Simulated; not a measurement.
# GaAs+ (quartet): one geometry, many settings at distance Ga1–As2 = 4.949 Å

Aim: run GaAs+ (quartet) at one geometry under a spread of methods and options, and see what each costs and gives.

Program: an electronic-structure code, Gaussian basis. Level of theory: the settings change from run to run. These are calculated values, not measurements.

15 further runs of the same task are left out: 2 for a known fault of the program, 11 that didn't finish, 2 set aside as unsound or not needed.

## 1. What is computed

The geometry derives from a PBE0/def2-TZVP stationary point (not a proven minimum). One bond is set to the value named and the two fragments are kept rigid. No spin-orbit coupling is included. The filled d shell of Ga, As may be among the frozen orbitals whatever the setting's name suggests; the logs give the count.

2 atoms, charge 1, spin multiplicity 4.

Atoms are counted from 1 here; the program's logs count them from 0.

No contacts short enough for the rule that draws bonds.

## 2. MP2 on ROHF/STO-3G

The input, in.yaml:

```yaml
crystal:
  periodic: [false, false, false]
  atoms:
    - {symbol: Ga, position_ang: [0.000000, 0.000000, 0.000000]}
    - {symbol: As, position_ang: [0.000000, 0.000000, 4.949000]}
basis:
  gaussian: {orbitals: STO-3G}
total_charge: 1
magnetization: {spin_polarized: false, initial_magnetization: 3}
hamiltonian: {pseudopotentials: {relativity: none}}
correlation: {method: mp2, electrons: all}
accuracy: high
```

On the command line:

```
$ dft run in.yaml --threads 1 --pin off --events-out ev --progress --plain --max-ram 2393MiB
```

The log of the run (excerpt; [...] marks lines left out):

```text
Functional definition: HF
  name "HF"
  cite "Fock, Z. Phys. 61, 126 (1930) doi:10.1007/BF01340294"
  parent pbe
[...]
381 factors; integrals over basis functions are off by at most 4.6e-9 eV
[...]
mean field -111836.42038029 eV, -4109.9126435271 hartree, gradient 2.7e-8 eV, S^2 3.750000; 29 other end points of the search recorded, 0 dependent functions left out
[...]
unrestricted determinant -111838.25452739 eV, -4109.9800471900 hartree, S^2 4.7502
reference -111836.42038029 eV, -4109.9126435271 hartree; 33, 30 occupied and 3, 6 virtual orbitals, 381 factors
second order -0.97366477 eV of doubles, -0.02615841 eV of singles
WARN: the method's energy lies above the unrestricted determinant's, so it is not that of the lowest state
Total energy: -111837.42020346 eV, -4109.9493863511 hartree
```

Run time: 9.5 s. Hardware: 1 thread of Arm Neoverse V1, shared host.

The report marks this result as in doubt.

## 3. BCCD on UHF/def2-mTZVP

The input, in.yaml:

```yaml
crystal:
  periodic: [false, false, false]
  atoms:
    - {symbol: Ga, position_ang: [0.000000, 0.000000, 0.000000]}
    - {symbol: As, position_ang: [0.000000, 0.000000, 4.949000]}
basis:
  gaussian: {orbitals: def2-mTZVP}
total_charge: 1
magnetization: {spin_polarized: true, initial_magnetization: 3}
correlation: {method: bccd, electrons: outside_noble_gas, diis_vectors: 4}
accuracy: high
scf: {lower_state_search: full}
output: {forces: true}
```

The command is unchanged.

The log of the run (excerpt; [...] marks lines left out):

```text
Functional definition: HF
  name "HF"
  cite "Fock, Z. Phys. 61, 126 (1930) doi:10.1007/BF01340294"
  parent pbe
[...]
988 factors; integrals over basis functions are off by at most 4.8e-9 eV
[...]
mean field -113123.53975102 eV, -4157.2134079607 hartree, gradient 1.1e-8 eV, S^2 3.750887; 2 other end points of the search recorded, 0 dependent functions left out
28 core orbitals not correlated: weight in the atoms' cores, before any rotation towards them, 1.000 or more for the frozen orbitals, at most 0.000 for the correlated occupied ones
reference -113123.53975102 eV, -4157.2134079607 hartree; 5, 2 occupied and 39, 42 virtual orbitals, 988 factors
second order -2.26106246 eV of doubles, -0.00000000 eV of singles
cycle   1  -2.75594305 eV  change   -4.9e-1 eV  update   6.2e-2
[...]
cycle  23  -2.96098163 eV  change   4.6e-10 eV  update  7.2e-10
[...]
Total energy: -113126.50073265 eV, -4157.3222220286 hartree
Atom 0 at     0.000000     0.000000     0.000000 Å, force     0.000000     0.000000     0.060841 eV/Å
Atom 1 at     0.000000     0.000000     4.949000 Å, force    -0.000000    -0.000000    -0.060841 eV/Å
Dipole moment:    -0.000000    -0.000000    -2.408642 e Å
```

It took 13 s on 1 thread of Arm Neoverse V1, shared host; peak memory 0.34 GiB.

From the report: ⟨S²⟩ of the determinant 3.751 (pure quartet: 3.75); correlation -2.9610 eV; largest double amplitude 0.10.

## 4. MRCISD+Q(relaxed)(7,6)/STO-3G

The input, in.yaml:

```yaml
crystal:
  periodic: [false, false, false]
  atoms:
    - {symbol: Ga, position_ang: [0.000000, 0.000000, 0.000000]}
    - {symbol: As, position_ang: [0.000000, 0.000000, 4.949000]}
basis:
  gaussian: {orbitals: STO-3G, point_charges: [{charge: -0.50, position_ang: [3.502, -0.326, 0.145]}]}
total_charge: 1
magnetization: {spin_polarized: false, initial_magnetization: 3}
correlation: {method: fic_mrcisd_q_relaxed, electrons: all, active_space: {window: {electrons: 7, orbitals: 6}, states: [{multiplicity: 4, weights: [1, 0.5, 0.5, 1]}]}}
scf: {lower_state_search: light}
```

Same command.

The log of the run:

```text
Functional definition: HF
  name "HF"
  cite "Fock, Z. Phys. 61, 126 (1930) doi:10.1007/BF01340294"
  parent pbe
  exchange = exact_x
  correlation = 0
374 factors; integrals over basis functions are off by at most 3.8e-8 eV
mean field evaluation 1: about -111681.6450 eV, gradient 6.3e1 eV
mean field evaluation 2: about -111681.6451 eV, gradient 6.3e1 eV
mean field evaluation 4: about -111819.8512 eV, gradient 2.3e1 eV
mean field evaluation 8: about -111837.6637 eV, gradient 5.8e0 eV
mean field evaluation 16: about -111836.3216 eV, gradient 1.7e1 eV
mean field evaluation 32: about -111837.9013 eV, gradient 6.5e-3 eV
mean field evaluation 64: about -111837.9013 eV, gradient 2.1e-2 eV
mean field evaluation 96: about -111837.9008 eV, gradient 6.2e-3 eV
mean field evaluation 128: about -111837.4336 eV, gradient 5.0e-1 eV
mean field evaluation 160: about -111837.7062 eV, gradient 2.8e-6 eV
mean field evaluation 192: about -111837.3650 eV, gradient 4.8e-1 eV
mean field evaluation 224: about -111837.6205 eV, gradient 7.9e-1 eV
mean field evaluation 256: about -111837.9762 eV, gradient 2.1e-1 eV
mean field evaluation 288: about -111836.8408 eV, gradient 5.0e0 eV
mean field evaluation 320: about -111837.8640 eV, gradient 1.9e-1 eV
mean field evaluation 352: about -111489.5846 eV, gradient 6.7e1 eV
mean field evaluation 384: about -111837.6783 eV, gradient 4.6e0 eV
mean field -111837.98729006 eV, -4109.9702263992 hartree, gradient 1.8e-6 eV, S^2 3.750000; 27 other end points of the search recorded, 0 dependent functions left out
[... 1 line left out ...]
state -111840.50637163 eV, -4110.0628009394 hartree
state -111840.41119142 eV, -4110.0593031312 hartree
state -111840.23711191 eV, -4110.0529058273 hartree
state -111840.20023315 eV, -4110.0515505578 hartree
contracted CI cycle   1: correlation 0.00000000 eV, 0.0000000000 hartree, residual 4.35e0 eV
contracted CI cycle   2: correlation -0.72592330 eV, -0.0266771894 hartree, residual 1.50e0 eV
contracted CI cycle   3: correlation -0.74071143 eV, -0.0272206431 hartree, residual 3.07e-1 eV
contracted CI cycle   4: correlation -0.74352275 eV, -0.0273239569 hartree, residual 3.41e-1 eV
contracted CI cycle   5: correlation -0.74927514 eV, -0.0275353534 hartree, residual 4.67e-1 eV
contracted CI cycle   6: correlation -0.75156006 eV, -0.0276193229 hartree, residual 1.84e-1 eV
contracted CI cycle   7: correlation -0.75215766 eV, -0.0276412842 hartree, residual 1.45e-1 eV
contracted CI cycle   8: correlation -0.75294105 eV, -0.0276700732 hartree, residual 2.24e-1 eV
contracted CI cycle   9: correlation -0.75437729 eV, -0.0277228541 hartree, residual 2.76e-1 eV
contracted CI cycle  10: correlation -0.75603662 eV, -0.0277838332 hartree, residual 2.09e-1 eV
contracted CI cycle  11: correlation -0.75677500 eV, -0.0278109684 hartree, residual 1.11e-1 eV
contracted CI cycle  12: correlation -0.75694619 eV, -0.0278172594 hartree, residual 5.04e-2 eV
contracted CI cycle  13: correlation -0.75698333 eV, -0.0278186241 hartree, residual 2.75e-2 eV
contracted CI cycle  14: correlation -0.75699758 eV, -0.0278191479 hartree, residual 2.50e-2 eV
contracted CI cycle  15: correlation -0.75701283 eV, -0.0278197082 hartree, residual 2.26e-2 eV
contracted CI cycle  16: correlation -0.75702536 eV, -0.0278201689 hartree, residual 2.28e-2 eV
contracted CI cycle  17: correlation -0.75704615 eV, -0.0278209327 hartree, residual 3.34e-2 eV
contracted CI cycle  18: correlation -0.75706782 eV, -0.0278217291 hartree, residual 2.33e-2 eV
contracted CI cycle  19: correlation -0.75707517 eV, -0.0278219992 hartree, residual 1.68e-2 eV
contracted CI cycle  20: correlation -0.75708041 eV, -0.0278221921 hartree, residual 1.11e-2 eV
contracted CI cycle  21: correlation -0.75708288 eV, -0.0278222826 hartree, residual 7.91e-3 eV
contracted CI cycle  22: correlation -0.75708431 eV, -0.0278223353 hartree, residual 6.41e-3 eV
contracted CI cycle  23: correlation -0.75708510 eV, -0.0278223641 hartree, residual 3.81e-3 eV
[... 1360 lines left out ...]
contracted CI cycle 261: correlation -0.50136402 eV, -0.0184247880 hartree, residual 5.35e0 eV
contracted CI cycle 262: correlation -0.50136740 eV, -0.0184249122 hartree, residual 5.33e0 eV
contracted CI cycle 263: correlation -0.50136733 eV, -0.0184249097 hartree, residual 5.33e0 eV
contracted CI cycle 264: correlation -0.50137057 eV, -0.0184250286 hartree, residual 5.31e0 eV
contracted CI cycle 265: correlation -0.50137051 eV, -0.0184250264 hartree, residual 5.31e0 eV
contracted CI cycle 266: correlation -0.50137361 eV, -0.0184251402 hartree, residual 5.30e0 eV
contracted CI cycle 267: correlation -0.50137355 eV, -0.0184251382 hartree, residual 5.30e0 eV
contracted CI cycle 268: correlation -0.50137651 eV, -0.0184252470 hartree, residual 5.28e0 eV
contracted CI cycle 269: correlation -0.50137647 eV, -0.0184252453 hartree, residual 5.28e0 eV
contracted CI cycle 270: correlation -0.50137930 eV, -0.0184253493 hartree, residual 5.26e0 eV
contracted CI cycle 271: correlation -0.50137925 eV, -0.0184253477 hartree, residual 5.27e0 eV
contracted CI cycle 272: correlation -0.50138196 eV, -0.0184254472 hartree, residual 5.25e0 eV
contracted CI cycle 273: correlation -0.50138192 eV, -0.0184254458 hartree, residual 5.25e0 eV
contracted CI cycle 274: correlation -0.50138451 eV, -0.0184255407 hartree, residual 5.23e0 eV
contracted CI cycle 275: correlation -0.50138447 eV, -0.0184255395 hartree, residual 5.24e0 eV
contracted CI cycle 276: correlation -0.50138694 eV, -0.0184256302 hartree, residual 5.22e0 eV
contracted CI cycle 277: correlation -0.50138691 eV, -0.0184256290 hartree, residual 5.22e0 eV
contracted CI cycle 278: correlation -0.50138926 eV, -0.0184257155 hartree, residual 5.20e0 eV
contracted CI cycle 279: correlation -0.50138924 eV, -0.0184257145 hartree, residual 5.20e0 eV
contracted CI cycle 280: correlation -0.50139148 eV, -0.0184257970 hartree, residual 5.19e0 eV
contracted CI cycle 281: correlation -0.50139146 eV, -0.0184257962 hartree, residual 5.19e0 eV
contracted CI cycle 282: correlation -0.50139359 eV, -0.0184258747 hartree, residual 5.17e0 eV
contracted CI cycle 283: correlation -0.50139357 eV, -0.0184258740 hartree, residual 5.17e0 eV
contracted CI cycle 284: correlation -0.50139561 eV, -0.0184259488 hartree, residual 5.16e0 eV
contracted CI cycle 285: correlation -0.50139559 eV, -0.0184259481 hartree, residual 5.16e0 eV
contracted CI cycle 286: correlation -0.50139753 eV, -0.0184260194 hartree, residual 5.14e0 eV
contracted CI cycle 287: correlation -0.50139751 eV, -0.0184260188 hartree, residual 5.14e0 eV
contracted CI cycle 288: correlation -0.50139936 eV, -0.0184260865 hartree, residual 5.13e0 eV
contracted CI cycle 289: correlation -0.50139934 eV, -0.0184260860 hartree, residual 5.13e0 eV
contracted CI cycle 290: correlation -0.50140109 eV, -0.0184261504 hartree, residual 5.11e0 eV
contracted CI cycle 291: correlation -0.50140108 eV, -0.0184261499 hartree, residual 5.12e0 eV
contracted CI cycle 292: correlation -0.50140275 eV, -0.0184262110 hartree, residual 5.10e0 eV
contracted CI cycle 293: correlation -0.50140274 eV, -0.0184262107 hartree, residual 5.10e0 eV
contracted CI cycle 294: correlation -0.50140431 eV, -0.0184262686 hartree, residual 5.09e0 eV
contracted CI cycle 295: correlation -0.50140430 eV, -0.0184262683 hartree, residual 5.09e0 eV
contracted CI cycle 296: correlation -0.50140580 eV, -0.0184263233 hartree, residual 5.07e0 eV
contracted CI cycle 297: correlation -0.50140579 eV, -0.0184263230 hartree, residual 5.07e0 eV
contracted CI cycle 298: correlation -0.50140721 eV, -0.0184263751 hartree, residual 5.06e0 eV
contracted CI cycle 299: correlation -0.50140720 eV, -0.0184263748 hartree, residual 5.06e0 eV
contracted CI cycle 300: correlation -0.50140854 eV, -0.0184264241 hartree, residual 5.05e0 eV
state -111838.26535894 eV, -4109.9804452422 hartree; corrected -111838.79569934 eV, -4109.9999348925 hartree
state -111840.50637163 eV, -4110.0628009394 hartree; corrected -111841.31690050 eV, -4110.0925873261 hartree
state -111840.41119142 eV, -4110.0593031312 hartree; corrected -111841.28261176 eV, -4110.0913272382 hartree
state -111840.23711191 eV, -4110.0529058273 hartree; corrected -111841.02036015 eV, -4110.0816896692 hartree
state -111840.20023315 eV, -4110.0515505578 hartree; corrected -111841.00275639 eV, -4110.0810427429 hartree
1 active orbitals were swapped for others, from the solution at -111839.33010185 eV, -4110.0195738222 hartree to that at -111839.33320889 eV, -4110.0196880041 hartree; typed "places" are swapped only where nearly empty or full, and so, without "given_window_search", are "orbital_numbers", "shells" and a window whose orbitals a file names under [Active]
the orbitals are reached from a further start. From the first start the search ends at -111839.33320889 eV, -4110.0196880041 hartree
Total energy: -111841.15704762 eV, -4110.0867128409 hartree
```

Wall time 2 min (1 thread of Arm Neoverse V1, shared host).

From the report: 90 determinants; active occupations (of the averaged states) 1.50, 1.50, 1.00, 1.00, 1.00, 1.00.

## 5. The runs in one table

 † marks a result that the program doubts.

```tsv
level	correlated	functions	energy (eV)	time
MP2 on ROHF/STO-3G †	all	36	-111837.4202	9.5 s
BCCD on UHF/def2-mTZVP	outside noble gas	72	-113126.5007	13 s
MRCISD+Q(relaxed)(7,6)/STO-3G (mean of several states, beside a point charge)	all	36	-111841.1570	2 min
```

## 6. Summary of results

| quantity | value |
| --- | --- |
| runs | 3 |
| quickest | MP2 on ROHF/STO-3G †, 9.5 s |
| slowest | MRCISD+Q(relaxed)(7,6)/STO-3G (mean of several states, beside a point charge), 2 min |

**Reading.** Total energies in different bases, with other cores or another treatment of relativity can't be set against each other. MRCISD+Q(relaxed)(7,6)/STO-3G (mean of several states, beside a point charge) took 13 times as long as MP2 on ROHF/STO-3G †; the jobs differ in more than the method.
